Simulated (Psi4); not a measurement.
# SiHCl3 (SMILES Cl[SiH](Cl)Cl) at M06-2X/def2-SVPD

Aim: the energy change on altering one bond length of SiHCl3 at M06-2X/def2-SVPD, from 2 runs. 

The results are computed with Psi4 1.11.

2 further runs of the same task are left out: 1 that didn't finish, 1 set aside as unsound or not needed. Runs told in other sessions of the task aren't counted.

**What was measured.**

NIST CCCBDB quotes, for the gas: dipole moment 0.86 D.

How close the calculation comes is told below.

## 1. The structure to begin with

SiHCl3 has 5 atoms, charge 0, and is taken as a singlet. SMILES: `Cl[SiH](Cl)Cl`. The shape is that of a PBE0-D4/def2-TZVP optimisation.

Bond lengths: Cl1–Si2 2.030 Å, Si2–Cl3 2.030 Å, Si2–Cl4 2.030 Å, Si2–H5 1.469 Å. Angles: Cl1–Si2–Cl3 109.5°, Cl1–Si2–Cl4 109.5°, Cl3–Si2–Cl4 109.5°, Cl1–Si2–H5 109.5°, Cl3–Si2–H5 109.4°, Cl4–Si2–H5 109.4°.

## 2. A single-point energy at M06-2X/def2-SVPD

The input, job.in:

```
memory 2200 mb

molecule molecule1 {
  0 1
  Cl     1.690930    -0.571430     0.891880
  Si    -0.081300    -0.012690     0.075440
  Cl     0.017700     1.933700    -0.491290
  Cl    -0.476020    -1.170520    -1.544190
  H     -1.151310    -0.179060     1.068150
  units angstrom
  symmetry c1
}

set puream true
set e_convergence 1e-09
set d_convergence 1e-08
set scf_type pk
set dft_radial_points 99
set dft_spherical_points 590

e_tot, wfn = energy("m06-2x/def2-SVPD", return_wfn=True)
oeprop(wfn, "QUADRUPOLE", "MULLIKEN_CHARGES", "WIBERG_LOWDIN_INDICES", title="M06-2X")
```

On the command line:

```bash
$ psi4 job.in job.out -n 1
```

job.out:

```text
[...]
  Running in c1 symmetry.
[...]
  Nuclear repulsion =  338.990847764318517
[...]
  Multiplicity = 1
[...]
  Nalpha       = 33
  Nbeta        = 33
[...]
    Number of basis functions: 113
[...]
   @RKS iter   1: -1670.25734445807598    8.68343e-02   2.22253e-03 DIIS/ADIIS
[...]
   @RKS iter   9: -1670.28819481602386   -4.11546e-11   5.95853e-09 DIIS
[...]
    Orbital Energies [Eh]
    ---------------------
    Doubly Occupied:
       1A   -102.669414     2A   -102.669406     3A   -102.669390
       4A    -67.147733     5A     -9.837658     6A     -9.837653
       7A     -9.837639     8A     -7.563243     9A     -7.563238
      10A     -7.563224    11A     -7.558864    12A     -7.558857
      13A     -7.558837    14A     -7.558824    15A     -7.558816
      16A     -7.558804    17A     -5.674342    18A     -3.988176
      19A     -3.988176    20A     -3.985191    21A     -0.981458
      22A     -0.941398    23A     -0.941394    24A     -0.631342
      25A     -0.507014    26A     -0.506459    27A     -0.506457
      28A     -0.436059    29A     -0.436054    30A     -0.412901
      31A     -0.412894    32A     -0.404905    33A     -0.398022
[...]
  @RKS Final Energy: -1670.28819481602386
   => Energetics <=
    Nuclear Repulsion Energy =            338.9908477643185165
    One-Electron Energy =               -2982.2279976220088429
    Two-Electron Energy =                1023.1695176351988721
    DFT Exchange-Correlation Energy =     -50.2205625935322999
    Empirical Dispersion Energy =           0.0000000000000000
    VV10 Nonlocal Energy =                  0.0000000000000000
    Total Energy =                      -1670.2881948160238608
[...]
 Multipole Moments:
 ------------------------------------------------------------------------------------
     Multipole            Electronic (a.u.)      Nuclear  (a.u.)        Total (a.u.)
 ------------------------------------------------------------------------------------
 L = 1.  Multiply by 2.5417464519 to convert [e a0] to [Debye]
 Dipole X            :          1.4065257           -1.6800177           -0.2734919
 Dipole Y            :          0.2186487           -0.2613269           -0.0426782
 Dipole Z            :         -1.3049065            1.5586836            0.2537771
 Magnitude           :                                                    0.3755290
 L = 2.  Multiply by 1.3450342976 to convert [e a0^2] to [Debye ang]
 Quadrupole XX       :       -211.6581204          173.6115320          -38.0465884
 Quadrupole XY       :         25.0276370          -24.8926127            0.1350243
[...]
  Mulliken Charges: (a.u.)
   Center  Symbol    Alpha    Beta     Spin     Total
       1    CL     8.72773  8.72773  0.00000 -0.45545
       2    SI     6.39745  6.39745  0.00000  1.20510
       3    CL     8.72769  8.72769  0.00000 -0.45538
       4    CL     8.72773  8.72773  0.00000 -0.45546
       5     H     0.41940  0.41940  0.00000  0.16119
   Total alpha = 33.00000, Total beta = 33.00000, Total charge = -0.00000
  Wiberg Bond Indices using Orthogonal Lowdin Orbitals:
[...]
```

Wall time 23 s (1 thread of AMD EPYC 9R45 (Zen 5), shared host); peak memory 0.84 GiB.

## 3. The distorted shape: energy and gradient at M06-2X/def2-SVPD

The input, cl3hsi.xyz:

```xyz
5
Cl3HSi
Cl     1.611732    -2.128501     1.345252
Si    -0.160498    -1.569761     0.528812
Cl     0.017700     1.933700    -0.491290
Cl    -0.555218    -2.727591    -1.090818
H     -1.230508    -1.736131     1.521522
```

The input, job.py:

```python
import psi4

psi4.set_memory('2200 MB')
psi4.set_num_threads(1)
psi4.set_output_file('output.dat', False)

with open('cl3hsi.xyz') as f:
    atoms = ''.join(f.readlines()[2:])
m = psi4.geometry('0 1\n' + atoms + 'symmetry c1\nno_reorient\nno_com')

psi4.set_options({
    'basis': 'def2-SVPD',
    'puream': True,
    'e_convergence': 1e-09,
    'd_convergence': 1e-08,
    'scf_type': 'pk',
    'dft_radial_points': 99,
    'dft_spherical_points': 590,
})

E, wfn = psi4.gradient("m06-2x", molecule=m, return_wfn=True)
print('gradient / Eh bohr^-1')
print(E.np.round(6))
print(f'energy = {wfn.energy():.10f} Eh')
for k, v in sorted(psi4.core.scalar_variables().items()):
    print(f'{k:45s} {v:18.10f}')
```

On the command line:

```bash
$ python job.py
```

output.dat, shortened:

```text
[...]
  Running in c1 symmetry.
[...]
  Nuclear repulsion =  282.676169915692697
[...]
  Multiplicity = 1
[...]
  Nalpha       = 33
  Nbeta        = 33
[...]
    Number of basis functions: 113
[...]
   @RKS iter   1: -1669.98434743920143   -1.83983e-01   3.62059e-03 ADIIS/DIIS
[...]
   @RKS iter  14: -1670.12943093590366   -9.77707e-12   5.45319e-09 DIIS
[...]
  @RKS Final Energy: -1670.12943093590366
   => Energetics <=
    Nuclear Repulsion Energy =            282.6761699156926966
    One-Electron Energy =               -2868.7475350821187021
    Two-Electron Energy =                 966.0703139457718862
    DFT Exchange-Correlation Energy =     -50.1283797152496788
    Empirical Dispersion Energy =           0.0000000000000000
    VV10 Nonlocal Energy =                  0.0000000000000000
    Total Energy =                      -1670.1294309359036561
[...]
 Multipole Moments:
 ------------------------------------------------------------------------------------
     Multipole            Electronic (a.u.)      Nuclear  (a.u.)        Total (a.u.)
 ------------------------------------------------------------------------------------
 L = 1.  Multiply by 2.5417464519 to convert [e a0] to [Debye]
 Dipole X            :        -28.2147313           27.9380096           -0.2767217
 Dipole Y            :        135.9375160         -138.6935180           -2.7560020
 Dipole Z            :         -8.3325856            9.2565173            0.9239317
 Magnitude           :                                                    2.9198924
[...]
  -Total Gradient:
     Atom            X                  Y                   Z
    ------   -----------------  -----------------  -----------------
       1        0.000737874063    -0.008145358113     0.002847391382
       2       -0.004987357067    -0.008396080908     0.006502657599
       3        0.001910728952     0.035605036140    -0.010455845080
       4       -0.000704169829    -0.008544477322     0.001225915793
       5        0.003078635875    -0.010557543281    -0.000142439735
[...]
```

Standard output:

```text
gradient / Eh bohr^-1
[[ 0.000738 -0.008145  0.002847]
 [-0.004987 -0.008396  0.006503]
 [ 0.001911  0.035605 -0.010456]
 [-0.000704 -0.008544  0.001226]
 [ 0.003079 -0.010558 -0.000142]]
energy = -1670.1294309359 Eh
CURRENT ENERGY                                  -1670.1294309359
CURRENT REFERENCE ENERGY                        -1670.1294309359
DD SOLVATION ENERGY                                 0.0000000000
DFT FUNCTIONAL TOTAL ENERGY                     -1670.1294309359
DFT TOTAL ENERGY                                -1670.1294309359
DFT VV10 ENERGY                                     0.0000000000
DFT XC ENERGY                                     -50.1283797152
GRID ELECTRONS ALPHA                               32.9999990360
GRID ELECTRONS BETA                                32.9999990360
GRID ELECTRONS TOTAL                               65.9999980719
NUCLEAR REPULSION ENERGY                          282.6761699157
ONE-ELECTRON ENERGY                             -2868.7475350821
PCM POLARIZATION ENERGY                             0.0000000000
PE ENERGY                                           0.0000000000
SCF ITERATION ENERGY                            -1670.1294309359
SCF ITERATIONS                                     14.0000000000
SCF TOTAL ENERGY                                -1670.1294309359
TWO-ELECTRON ENERGY                               966.0703139458
XC GRID RADIAL POINTS                              99.0000000000
XC GRID SPHERICAL POINTS                          590.0000000000
XC GRID TOTAL POINTS                           279385.0000000000
```

Run time: 36 s. Hardware: 1 thread of AMD EPYC 9R45 (Zen 5), shared host; peak memory 0.81 GiB.

## 4. What came out

Level: M06-2X/def2-SVPD.

```
                                                           quantity           value
                                          first shape: total energy  -1670.28819 Eh
                                         first shape: dipole moment          0.95 D
                                           first shape: HOMO energy       -10.83 eV
                                           first shape: LUMO energy         0.35 eV
                                         first shape: HOMO–LUMO gap        11.18 eV
                                      distorted shape: total energy  -1670.12943 Eh
                                     distorted shape: dipole moment          7.42 D
                                       distorted shape: HOMO energy        -8.75 eV
                                       distorted shape: LUMO energy        -4.72 eV
                                     distorted shape: HOMO–LUMO gap         4.03 eV
                          distorted shape: largest force on an atom      1.911 eV/Å
energy change with the Si2–Cl3 bond stretched from 2.030 to 3.653 Å        4.320 eV
```

In words: With the Si2–Cl3 bond stretched from 2.030 to 3.653 Å the energy rises by 4.32 eV (100 kcal/mol). The first shape isn't relaxed at this level, so the change isn't measured from a minimum. A restricted reference can't describe the breaking bond well at this length. Mulliken charges (first shape) run from -0.46 on Cl4 to +1.21 on Si2; in a basis this large or diffuse they mean little. Experiment gives 0.86 D for the dipole moment (NIST CCCBDB), so the computed value is 0.09 D (11 %) too high.
